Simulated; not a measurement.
# Be3Ga3C2: one candidate of a structure search, part 2 of 2

The task: take a trial cell of Be3Ga3C2 to zero force and stress.

DFT PBE, scalar-relativistic, plane waves, PAW. The steps go on from the part before.

**4. Relaxation on the finer mesh**

The end of the coarse run is made exact in the group found at a tolerance of 0.06 Å and reduced to its primitive cell.

The input, input.yaml:

```yaml
crystal:
  lattice:
    - [2.7250078846, 1.5732840357, 4.0733200412]
    - [-2.7250078846, 1.5732840357, 4.0733200412]
    - [0.0, -3.1465680714, 4.0733200412]
  atoms:
    - { symbol: Be, position: [0.9128199859, 0.9128199859, 0.9128199859] }
    - { symbol: Be, position: [0.5, 0.5, 0.5] }
    - { symbol: Be, position: [0.0871800141, 0.0871800141, 0.0871800141] }
    - { symbol: Ga, position: [0.5, 0.0, 0.5] }
    - { symbol: Ga, position: [0.5, 0.5, 0.0] }
    - { symbol: Ga, position: [0.0, 0.5, 0.5] }
    - { symbol: C, position: [0.2259746781, 0.2259746781, 0.2259746781] }
    - { symbol: C, position: [0.7740253219, 0.7740253219, 0.7740253219] }
basis:
  ecutwfc: 420
kpoints:
  mp_grid: { grid: [9, 9, 9] }
hamiltonian:
  xc: pbe
scf:
  occupations: { method: gaussian, width: 0.1 }
output:
  forces: true
  stress: true
  eigenvalues: true
relax:
  adjacent_minimum: "off"
  f_tol: 0.01
  max_steps: 80
  cell: { stress_tol: 0.05 }
```

The run is started by

```console
$ dft run input.yaml --threads 1 --pin off --max-ram 2560MiB --backend cpu --events-out ev --progress --plain --runs-dir out
```

Standard output:

```text
Warning: RAYON_NUM_THREADS=1 ignored (pool sized by the plan → 1); use --threads N
Engine: dft, aarch64-unknown-linux-gnu
Pseudopotentials: kind: paw
Pseudopotential: Be, paw, valence charge 2, recommended cutoff 420 eV (normal), Be.paw
Pseudopotential: Ga, paw, valence charge 13, recommended cutoff 420 eV (normal), Ga.paw
Pseudopotential: C, paw, valence charge 4, recommended cutoff 420 eV (normal), C.paw
Functional definition: PBE
  parameter kappa = 0.804
  parameter beta = 0.06672455060314922
  exchange = pbe_x(kappa = kappa, mu = beta*pi^2/3)
  correlation = pbe_c(beta = beta)
Crystal: 8 atoms, lattice volume = 104.779 Å³
Basis set: ecut = 420 eV, 2059 PW (Γ), exchange–correlation on 72×72×72 points (8 copies of the dense FFT grid, shifted against one another)
Bands: 35, of which v1, the nominal top of the filled ones, is band 27 counted from 1 (26 counted from 0)
Symmetry: 12 space group operations
Space group: R-3m (ITA 166), of the structure as read, at distance tolerance 4.7e-5 Å
k-points: 85 of 729
Non-local potential: Be, projectors of the file, l = 0: 2, l = 1: 2, l = 2: 1
Non-local potential: Ga, projectors of the file, l = 0: 2, l = 1: 2, l = 2: 3, l = 3: 1
Non-local potential: C, projectors of the file, l = 0: 2, l = 1: 2, l = 2: 1
PAW form: soft (Blöchl's): semilocal exchange-correlation on the pseudo side does not see the compensation charge
PAW one-centre angular grid: Be, 110 points (default); XC on 64 Gauss nodes
PAW one-centre angular grid: Ga, 590 points (default); XC on 64 Gauss nodes
PAW one-centre angular grid: C, 110 points (default); XC on 64 Gauss nodes
Initial density: superposition of atomic densities (neutral atoms: chi_scale 0, normalization atom), corrected by the library's trained network
Initial wavefunctions: pseudopotential atomic-orbital guess
Functional: x = pbe(κ = 0.804, μ = 0.2195149727645171), c = pbe(β = 0.06672455060314922)
SCF iter   1: F=—  HF=-12121.796713 eV  |F-HF|=—  |Δ(HF+E_count)|=         —  Δρ=4.43e-3  dr2=3.44e-2  ethr=1.77e-3  ⟨swp⟩=6.1  Hψ=12514  notcnv=0  defer=3
preconditioner: auto → Kerker (q_TF=auto, 2.435 Å⁻¹)  [metal: Δε(μ)=0.004 eV  Ē_g=14.002 eV  σ=0.100 eV  W_gap=0.03  n_scr=20 (ndim 8)  ℏωp=26.4 eV  f_vac=0.000  D(μ)=2.92/eV (n_scr^D=14)]
SCF iter   2: F=—  HF=-12121.793126 eV  |F-HF|=—  |Δ(HF+E_count)|=   3.59e-3  Δρ=2.48e-3  dr2=8.90e-3  ethr=6.48e-5  ⟨swp⟩=1.0  Hψ=3655  notcnv=0  defer=3
SCF iter   3: F=—  HF=-12121.791299 eV  |F-HF|=—  |Δ(HF+E_count)|=   1.83e-3  Δρ=5.60e-4  dr2=5.97e-4  ethr=1.68e-5  ⟨swp⟩=2.5  Hψ=4160  notcnv=0  defer=3
SCF iter   4: F=—  HF=-12121.791136 eV  |F-HF|=—  |Δ(HF+E_count)|=   1.63e-4  Δρ=3.33e-4  dr2=8.56e-5  ethr=1.13e-6  ⟨swp⟩=2.0  Hψ=5001  notcnv=0  defer=3
SCF iter   5: F=—  HF=-12121.791113 eV  |F-HF|=—  |Δ(HF+E_count)|=   2.36e-5  Δρ=1.22e-4  dr2=1.89e-5  ethr=1.62e-7  ⟨swp⟩=2.0  Hψ=4140  notcnv=0  defer=3
SCF iter   6: F=—  HF=-12121.791110 eV  |F-HF|=—  |Δ(HF+E_count)|=   3.25e-6  Δρ=2.57e-5  dr2=1.15e-6  ethr=3.57e-8  ⟨swp⟩=2.7  Hψ=4691  notcnv=0  defer=3
SCF iter   7: F=-12121.791109 eV  HF=-12121.791109 eV  |F-HF|=1.34e-9  |Δ(HF+E_count)|=   5.81e-8  Δρ=4.08e-6  dr2=3.09e-8  ethr=1.89e-10  ⟨swp⟩=7.1  Hψ=13616  notcnv=0
SCF 1 converged in 7 iterations: F = -12121.791109 eV  dr2 = 3.09e-8
relax step   1: F+E_penalty+E_count = -12121.79110944 eV  Δ(F+E_penalty+E_count) = +0.000e0 eV  max|allowed force component| = 7.093e-2 eV/Å  Δτ_max = 0.0000 Å  P = +0.216 GPa  Ω = 104.779 Å³  (7 SCF iters, dr2 threshold 1.00e-7 eV, accepted)
Crystal: 8 atoms, lattice volume = 105.147 Å³
Basis set: ecut = 420 eV, 2095 PW (Γ), exchange–correlation on 72×72×72 points (8 copies of the dense FFT grid, shifted against one another)
Initial density: handed on by an earlier stage of this run
Initial wavefunctions: those handed on with the density
iter 1 solved again at ethr=2.28e-7 eV; its pass at ethr=3.10e-3 eV (dr2=1.21e-4 eV) is discarded
SCF iter   1: F=—  HF=-12121.791636 eV  |F-HF|=—  |Δ(HF+E_count)|=         —  Δρ=3.07e-4  dr2=1.19e-4  ethr=2.28e-7  ⟨swp⟩=2.0  Hψ=13548  notcnv=0
preconditioner: auto → Kerker (q_TF=auto, 2.434 Å⁻¹)  [metal: Δε(μ)=0.004 eV  Ē_g=13.944 eV  σ=0.100 eV  W_gap=0.02  n_scr=20 (ndim 8)  ℏωp=26.4 eV  f_vac=0.000  D(μ)=3.09/eV (n_scr^D=20)]
SCF iter   2: F=—  HF=-12121.791648 eV  |F-HF|=—  |Δ(HF+E_count)|=   1.22e-5  Δρ=1.73e-4  dr2=4.26e-5  ethr=2.25e-7  ⟨swp⟩=1.0  Hψ=2975  notcnv=0
SCF iter   3: F=—  HF=-12121.791643 eV  |F-HF|=—  |Δ(HF+E_count)|=   4.93e-6  Δρ=3.50e-5  dr2=2.60e-6  ethr=8.04e-8  ⟨swp⟩=2.0  Hψ=3373  notcnv=0
SCF iter   4: F=—  HF=-12121.791643 eV  |F-HF|=—  |Δ(HF+E_count)|=   7.40e-8  Δρ=2.16e-5  dr2=2.76e-7  ethr=4.91e-9  ⟨swp⟩=2.0  Hψ=5245  notcnv=0
iter 5 did not close the SCF: its close was put off for the readings that it lacked (scf_convergence_deferred on its scf_iter line)
SCF iter   5: F=-12121.791642 eV  HF=-12121.791642 eV  |F-HF|=2.03e-8  |Δ(HF+E_count)|=   3.88e-7  Δρ=6.68e-6  dr2=6.06e-8  ethr=5.20e-10  ⟨swp⟩=2.0  Hψ=5227  notcnv=0
SCF iter   6: F=-12121.791642 eV  HF=-12121.791642 eV  |F-HF|=1.59e-9  |Δ(HF+E_count)|=  6.68e-10  Δρ=1.57e-6  dr2=4.03e-9  ethr=1.14e-10  ⟨swp⟩=2.0  Hψ=8608  notcnv=0
SCF 2 converged in 6 iterations: F = -12121.791642 eV  dr2 = 4.03e-9
relax step   2: F+E_penalty+E_count = -12121.79164239 eV  Δ(F+E_penalty+E_count) = -5.329e-4 eV  max|allowed force component| = 2.971e-2 eV/Å  Δτ_max = 0.0009 Å  P = +0.034 GPa  Ω = 105.147 Å³  energy of the carried Pulay correction = -3.250e-4 eV  (6 SCF iters, dr2 threshold 4.48e-7 eV, accepted)
Crystal: 8 atoms, lattice volume = 105.224 Å³
iter 1 solved again at ethr=2.27e-8 eV; its pass at ethr=3.10e-3 eV (dr2=1.20e-5 eV) is discarded
SCF iter   1: F=—  HF=-12121.791617 eV  |F-HF|=—  |Δ(HF+E_count)|=         —  Δρ=1.02e-4  dr2=1.30e-5  ethr=2.27e-8  ⟨swp⟩=2.0  Hψ=13490  notcnv=0
preconditioner: auto → Kerker (q_TF=auto, 2.434 Å⁻¹)  [metal: Δε(μ)=0.003 eV  Ē_g=13.941 eV  σ=0.100 eV  W_gap=0.01  n_scr=20 (ndim 8)  ℏωp=26.4 eV  f_vac=0.000  D(μ)=3.09/eV (n_scr^D=20)]
SCF iter   2: F=—  HF=-12121.791638 eV  |F-HF|=—  |Δ(HF+E_count)|=   2.08e-5  Δρ=5.92e-5  dr2=5.26e-6  ethr=2.27e-8  ⟨swp⟩=1.0  Hψ=2975  notcnv=0
SCF iter   3: F=—  HF=-12121.791637 eV  |F-HF|=—  |Δ(HF+E_count)|=   1.52e-6  Δρ=1.09e-5  dr2=2.00e-7  ethr=9.92e-9  ⟨swp⟩=2.0  Hψ=3800  notcnv=0
SCF iter   4: F=—  HF=-12121.791636 eV  |F-HF|=—  |Δ(HF+E_count)|=   2.55e-8  Δρ=6.67e-6  dr2=3.94e-8  ethr=3.78e-10  ⟨swp⟩=2.0  Hψ=5242  notcnv=0
iter 5 did not close the SCF: its close was put off for the readings that it lacked (scf_convergence_deferred on its scf_iter line)
SCF iter   5: F=-12121.791636 eV  HF=-12121.791636 eV  |F-HF|=7.09e-10  |Δ(HF+E_count)|=   3.61e-8  Δρ=1.76e-6  dr2=4.36e-9  ethr=7.44e-11  ⟨swp⟩=2.4  Hψ=4999  notcnv=0
SCF iter   6: F=-12121.791636 eV  HF=-12121.791636 eV  |F-HF|=4.18e-11  |Δ(HF+E_count)|=  1.71e-10  Δρ=4.84e-7  dr2=2.96e-10  ethr=8.23e-12  ⟨swp⟩=2.0  Hψ=8585  notcnv=0
SCF 3 converged in 6 iterations: F = -12121.791636 eV  dr2 = 2.96e-10
relax step   3: F+E_penalty+E_count = -12121.79163645 eV  Δ(F+E_penalty+E_count) = +5.941e-6 eV  max|allowed force component| = 5.047e-3 eV/Å  Δτ_max = 0.0005 Å  P = +0.004 GPa  Ω = 105.224 Å³  energy of the carried Pulay correction = -3.927e-4 eV  (6 SCF iters, dr2 threshold 5.52e-8 eV, accepted)
Initial wavefunctions: pseudopotential atomic-orbital guess (no wavefunctions were taken with the density)
iter 1 solved again at ethr=8.26e-7 eV; its pass at ethr=3.10e-3 eV (dr2=4.38e-4 eV) is discarded
SCF iter   1: F=—  HF=-12121.791621 eV  |F-HF|=—  |Δ(HF+E_count)|=         —  Δρ=2.29e-4  dr2=1.18e-6  ethr=8.26e-7  ⟨swp⟩=2.4  Hψ=18378  notcnv=0
eigensolver tolerance schedule: the retry pair's looser diagonalisation over-reported the residual by 369.41 of it (diagonalisation noise at 0.11 of the residual, at the tolerance the schedule requests for it); recorded, not acted on — ethr = c·dr2/N_el stays at c = 1.0e-1
preconditioner: auto → Kerker (q_TF=auto, 2.434 Å⁻¹)  [metal: Δε(μ)=0.003 eV  Ē_g=13.942 eV  σ=0.100 eV  W_gap=0.02  n_scr=20 (ndim 8)  ℏωp=26.4 eV  f_vac=0.000  D(μ)=3.09/eV (n_scr^D=20)]
SCF iter   2: F=—  HF=-12121.791912 eV  |F-HF|=—  |Δ(HF+E_count)|=   2.91e-4  Δρ=1.16e-4  dr2=3.09e-7  ethr=2.23e-9  ⟨swp⟩=2.0  Hψ=3785  notcnv=0
SCF iter   3: F=—  HF=-12121.792003 eV  |F-HF|=—  |Δ(HF+E_count)|=   9.13e-5  Δρ=4.51e-6  dr2=4.61e-9  ethr=5.84e-10  ⟨swp⟩=2.8  Hψ=5336  notcnv=0
SCF iter   4: F=—  HF=-12121.792003 eV  |F-HF|=—  |Δ(HF+E_count)|=   8.02e-8  Δρ=7.58e-7  dr2=5.59e-10  ethr=8.70e-12  ⟨swp⟩=2.0  Hψ=5243  notcnv=0
iter 5 did not close the SCF: its close was put off for the readings that it lacked (scf_convergence_deferred on its scf_iter line)
SCF iter   5: F=-12121.792003 eV  HF=-12121.792003 eV  |F-HF|=1.82e-12  |Δ(HF+E_count)|=  4.00e-11  Δρ=2.23e-7  dr2=7.74e-11  ethr=1.05e-12  ⟨swp⟩=2.0  Hψ=5015  notcnv=0
SCF iter   6: F=-12121.792003 eV  HF=-12121.792003 eV  |F-HF|=1.82e-12  |Δ(HF+E_count)|=  1.82e-11  Δρ=7.57e-8  dr2=9.76e-12  ethr=1.00e-12  ⟨swp⟩=3.0  Hψ=10324  notcnv=0
SCF 4 converged in 6 iterations: F = -12121.792003 eV  dr2 = 9.76e-12
relax step   4: F+E_penalty+E_count = -12121.79200292 eV  Δ(F+E_penalty+E_count) = -3.665e-4 eV  max|allowed force component| = 5.026e-3 eV/Å  Δτ_max = 0.0000 Å  P = +0.007 GPa  Ω = 105.224 Å³  stress off target by 1.82e-2 GPa  SCF on the basis re-selected at this cell (its energy is not comparable with the rows above)  (6 SCF iters)
basis re-selected at this cell: Δ(F+E_penalty+E_count) = -3.665e-4 eV, ΔP = +0.003 GPa vs the last step (what re-selecting the basis moved, of the pressure what is left beyond the Pulay correction that the steps carried, after the strain that the cell walked since its last selection, with what the two solves' SCF thresholds leave and, on support functions, any second-order correction that the steps lacked; it is no measure of the basis error at this ecutwfc). This SCF's stress stands 1.82e-2 GPa from its target on what of the cell is left free (relax.cell.stress_tol is 5.00e-2 GPa) and its largest allowed force component is 5.03e-3 eV/Å (relax.f_tol is 1.00e-2 eV/Å): within both
SCF converged after 6 iterations
Free energy (F): -12121.792003 eV
Harris-Foulkes:  -12121.792003 eV  (|F-HF|=1.82e-12)
Internal energy: -12121.776537 eV  (E = F + TS)
E sigma→0 (E₀):  -12121.784270 eV
Entropy (-TS):   -0.015466 eV (-1.933 meV/atom)
Fermi energy:    7.879537 eV
--- Per-component energies (eV) ---
  E_band       = -147.170820
  E_kinetic    = 569.511673
  E_local      = -6829.590484  (includes V_loc(G=0)·N_el)
  E_nonlocal   = 1344.989208
  E_hartree    = 3182.710362
  E_xc         = -356.410207
  E_vxc        = -347.414296  (∫ρ·V_xc dr)
  E_paw        = -6342.630513  (= ΣΔE_a)
  E_vpaw       = -1250.087580  (= ΣTr[D̂ρ^β])
  E_aug_tail   = -0.000297  (compensation charges beyond the density's cutoff)
  E_ewald      = -3690.356278
  E_smearing   = -0.015466  (= −TS)
  E_closure    = 0.000000  (closes the sum)
  Σ components = -12121.792003   (vs F -12121.792003, Δ=0.00e0)
--- Forces (eV/Å), atoms counted from 1 ---
  atom   1  Be    -0.00000000     0.00000000    -0.00209598
  atom   2  Be     0.00000000     0.00000000    -0.00000000
  atom   3  Be     0.00000000    -0.00000000     0.00209598
  atom   4  Ga     0.00000000    -0.00000000    -0.00000000
  atom   5  Ga    -0.00000000    -0.00000000     0.00000000
  atom   6  Ga     0.00000000    -0.00000000    -0.00000000
  atom   7  C      0.00000000     0.00000000    -0.00502598
  atom   8  C     -0.00000000    -0.00000000     0.00502598
  max |Σ_I F_I| component: 3.93e-17 eV/Å
--- Stress (GPa, compression-positive) ---
        0.001179      -0.000000      -0.000000
       -0.000000       0.001179      -0.000000
       -0.000000       0.000000       0.018246
  P = ⅓ Tr σ = 0.0069 GPa (0.069 kbar)
--- Band table (eV; the first three rows and the last of 85) ---
  k-point 0: bands = ["-7.8080", "-7.2866", "-7.2601", "-7.2601", "-7.0802", "-7.0689", "-7.0689", "-6.9859", "-6.9859", "-6.9131", "-6.8912", "-6.8912", "-6.7895", "-6.7895", "-6.7318", "-4.6840", "-2.8212", "2.0380", "2.9152", "2.9152", "3.3943", "4.7926", "4.9652", "4.9652", "5.2898", "5.2898", "5.3532", "6.6802", "8.6049", "8.6049", "11.0893", "11.0893", "13.3789", "14.4186", "15.2745"]
  k-point 1: bands = ["-7.7847", "-7.2777", "-7.2577", "-7.2466", "-7.0754", "-7.0726", "-7.0634", "-6.9939", "-6.9862", "-6.9171", "-6.9044", "-6.8930", "-6.8051", "-6.7917", "-6.7439", "-4.6330", "-2.8665", "1.9710", "2.5668", "2.8528", "3.3838", "4.2375", "4.9264", "5.3086", "5.3700", "5.4733", "5.8459", "7.1031", "8.8011", "8.8245", "10.7736", "11.1178", "13.3176", "14.3848", "15.0042"]
  k-point 2: bands = ["-7.7191", "-7.2585", "-7.2461", "-7.2078", "-7.0892", "-7.0608", "-7.0478", "-7.0175", "-6.9871", "-6.9380", "-6.9305", "-6.8971", "-6.8450", "-6.8074", "-6.7679", "-4.4822", "-3.0088", "1.7874", "2.0742", "2.7323", "3.0277", "4.0160", "4.6033", "5.4978", "5.8159", "5.8857", "6.8356", "8.1830", "9.2043", "9.3082", "10.1016", "11.2433", "13.0282", "14.1043", "14.5222"]
  k-point 84: bands = ["-7.7623", "-7.2703", "-7.2572", "-7.2460", "-7.0664", "-7.0653", "-7.0576", "-6.9960", "-6.9876", "-6.9195", "-6.9086", "-6.8957", "-6.8118", "-6.7983", "-6.7443", "-3.8385", "-3.4880", "1.1314", "1.2868", "2.3815", "2.6951", "3.7333", "3.9360", "5.8382", "6.1032", "7.8100", "7.9056", "9.1628", "10.1034", "10.3596", "11.4963", "11.6711", "13.0348", "13.3318", "13.9011"]
--- Relaxed structure (3 steps of the walk, 3 accepted, 1 SCFs on fresh bases) ---
  F+E_penalty+E_count = -12121.79200292 eV   max|allowed force component| = 5.026e-3 eV/Å   (the final SCF, on the basis selected at the relaxed cell)
  cell:  # Å, volume = 105.2243 Å³
    - [2.7330058188615043, 1.5779016452165031, 4.066722180955962]
    - [-2.7330058188615043, 1.5779016452165031, 4.066722180955962]
    - [-4.007044891184391e-34, -3.155803290433006, 4.066722180955962]
  atoms:
    - { symbol: Be, position: [0.9127312458233551, 0.9127312458233551, 0.9127312458233551] }
    - { symbol: Be, position: [0.5000000000000001, 0.5000000000000001, 0.5000000000000001] }
    - { symbol: Be, position: [0.08726875417664504, 0.08726875417664504, 0.08726875417664505] }
    - { symbol: Ga, position: [0.5, 5.551115123125783e-17, 0.5000000000000001] }
    - { symbol: Ga, position: [0.5000000000000001, 0.5000000000000001, 0.0] }
    - { symbol: Ga, position: [5.551115123125783e-17, 0.5, 0.5000000000000001] }
    - { symbol: C, position: [0.2260251799935976, 0.2260251799935976, 0.22602517999359764] }
    - { symbol: C, position: [0.7739748200064023, 0.7739748200064023, 0.7739748200064024] }
```

Wall time 78 s (1 thread of Arm Neoverse V1, shared host); peak memory 0.53 GiB.

The steps of the relaxation:

```
step  energy from step 1 (eV/cell)  largest force component (eV/Å)  pressure (GPa)  volume (Å³)
   1                        0.0000                          0.0709            0.22       104.78
   2                       -0.0005                          0.0297            0.03       105.15
   3                       -0.0005                          0.0050            0.00       105.22
   4                       -0.0009                          0.0050            0.01       105.22
```

Step 1 is the start. Step 4 repeats the geometry before it on a plane-wave basis chosen anew for that cell, so its energy need not be comparable with the rows above.

Lengths and angles in the start's conventional setting:

|  | before | after | change |
| --- | --- | --- | --- |
| a (Å) | 5.450 | 5.466 | +0.3 % |
| b (Å) | 5.450 | 5.466 | +0.3 % |
| c (Å) | 12.220 | 12.200 | -0.2 % |
| volume (Å³/atom) | 13.10 | 13.15 | +0.4 % |
| shortest distance (Å) | 1.696 | 1.693 | -0.2 % |
| space group (0.01 Å) | R-3m | R-3m | same |

The run keeps the 12 symmetry operations of the start, so it could not have lowered the symmetry.

**5. Changed: ecutwfc 200 eV, xc_grid 2**

The input, input.yaml:

```yaml
crystal:
  lattice:
    - [2.7330058189, 1.5779016452, 4.066722181]
    - [-2.7330058189, 1.5779016452, 4.066722181]
    - [0.0, -3.1558032904, 4.066722181]
  atoms:
    - { symbol: Be, position: [0.9127312458, 0.9127312458, 0.9127312458] }
    - { symbol: Be, position: [0.5, 0.5, 0.5] }
    - { symbol: Be, position: [0.0872687542, 0.0872687542, 0.0872687542] }
    - { symbol: Ga, position: [0.5, 0.0, 0.5] }
    - { symbol: Ga, position: [0.5, 0.5, 0.0] }
    - { symbol: Ga, position: [0.0, 0.5, 0.5] }
    - { symbol: C, position: [0.22602518, 0.22602518, 0.22602518] }
    - { symbol: C, position: [0.77397482, 0.77397482, 0.77397482] }
basis:
  ecutwfc: "200 eV"
  xc_grid: 2
kpoints:
  mp_grid: { grid: [9, 9, 9] }
hamiltonian:
  xc: pbe
scf:
  occupations: { method: gaussian, width: 0.1 }
output:
  forces: true
  eigenvalues: true
  stress: true
```

The run is started by

```console
$ dft run input.yaml --threads 1 --pin off --max-ram 2560MiB --backend cpu --events-out ev --progress --plain --runs-dir out
```

Standard output (excerpt; [...] marks lines left out):

```text
Warning: basis.ecutwfc = 200 eV is below the records' recommended 420 eV, and the density's cutoff is lower with it unless basis.ecutrho_ratio is high enough to keep the records' density cutoff: compare with a run at a higher cutoff
Warning: RAYON_NUM_THREADS=1 ignored (pool sized by the plan → 1); use --threads N
[...]
[... 5 set-up lines as earlier in the session ...]
[...]
Crystal: 8 atoms, lattice volume = 105.224 Å³
Basis set: ecut = 200 eV, 669 PW (Γ), exchange–correlation on 48×48×48 points (8 copies of the dense FFT grid, shifted against one another)
Bands: 35, of which v1, the nominal top of the filled ones, is band 27 counted from 1 (26 counted from 0)
[... 1 set-up line as earlier in the session ...]
[...]
SCF iter   8: F=-12094.245917 eV  HF=-12094.245917 eV  |F-HF|=2.22e-9  |Δ(HF+E_count)|=   6.68e-9  Δρ=4.61e-6  dr2=3.89e-8  ethr=1.89e-10  ⟨swp⟩=8.8  Hψ=12165  notcnv=0
[...]
SCF converged after 8 iterations
Free energy (F): -12094.245917 eV
[...]
E sigma→0 (E₀):  -12094.238028 eV
Entropy (-TS):   -0.015777 eV (-1.972 meV/atom)
Fermi energy:    7.871296 eV
[...]
--- Forces (eV/Å), atoms counted from 1 ---
  atom   1  Be     0.00000000    -0.00000000     0.47135870
  atom   2  Be    -0.00000000    -0.00000000    -0.00000000
  atom   3  Be     0.00000000     0.00000000    -0.47135870
  atom   4  Ga    -0.00000000    -0.00000000     0.00000000
  atom   5  Ga    -0.00000000     0.00000000     0.00000000
  atom   6  Ga     0.00000000    -0.00000000     0.00000000
  atom   7  C      0.00000000    -0.00000000    -0.19057228
  atom   8  C      0.00000000     0.00000000     0.19057228
[...]
--- Stress (GPa, compression-positive) ---
        3.339596       0.000000       0.000000
        0.000000       3.339596       0.000000
        0.000000      -0.000000       6.296742
  P = ⅓ Tr σ = 4.3253 GPa (43.253 kbar)
--- Band table (eV; the first three rows and the last of 85) ---
[...]
```

Run time: 7.1 s. Hardware: 1 thread of Arm Neoverse V1, shared host; peak memory 0.36 GiB.

| run | ending | energy change | pressure (GPa) | gap (eV) | force (eV/Å) | cycles | time |
| --- | --- | --- | --- | --- | --- | --- | --- |
| step 4 | converged | 0 | 0.0 | 0.00 | 0.01 | - | 78 s |
| variant | converged | +3.44 eV/atom | 4.3 | 0.00 | 0.47 | 8 | 7.1 s |

Changing the cutoff and numerical grids moves the energy by +3.44 eV/atom, and the pressure goes from 0.0 to 4.3 GPa and the largest force goes from 0.01 to 0.47 eV/Å. The log warns that the cutoff is under what these potentials recommend, so the shift holds truncation error. The variant is not converged in its settings.

**6. Summary of results**

What follows sums up all 2 parts. Changes of volume or cell count from the first structure of part 1.

| quantity | value |
| --- | --- |
| symmetry at the end (tolerance 0.05 Å) | space group R-3m (No. 166) |
| conventional cell | a = 5.466 Å, b = 5.466 Å, c = 12.200 Å, α = 90.00°, β = 90.00°, γ = 120.00° |
| volume | 13.15 Å³/atom |
| energy over the elements | +0.93 eV/atom |
| gap on the mesh | none (metal) |

The space group R-3m (No. 166) is kept, and the volume per atom grows by 3.5 % from the first guess. With a positive formation energy it can't be a ground state. No finished test with a distortion of lower symmetry is shown, so the end may be a saddle point.
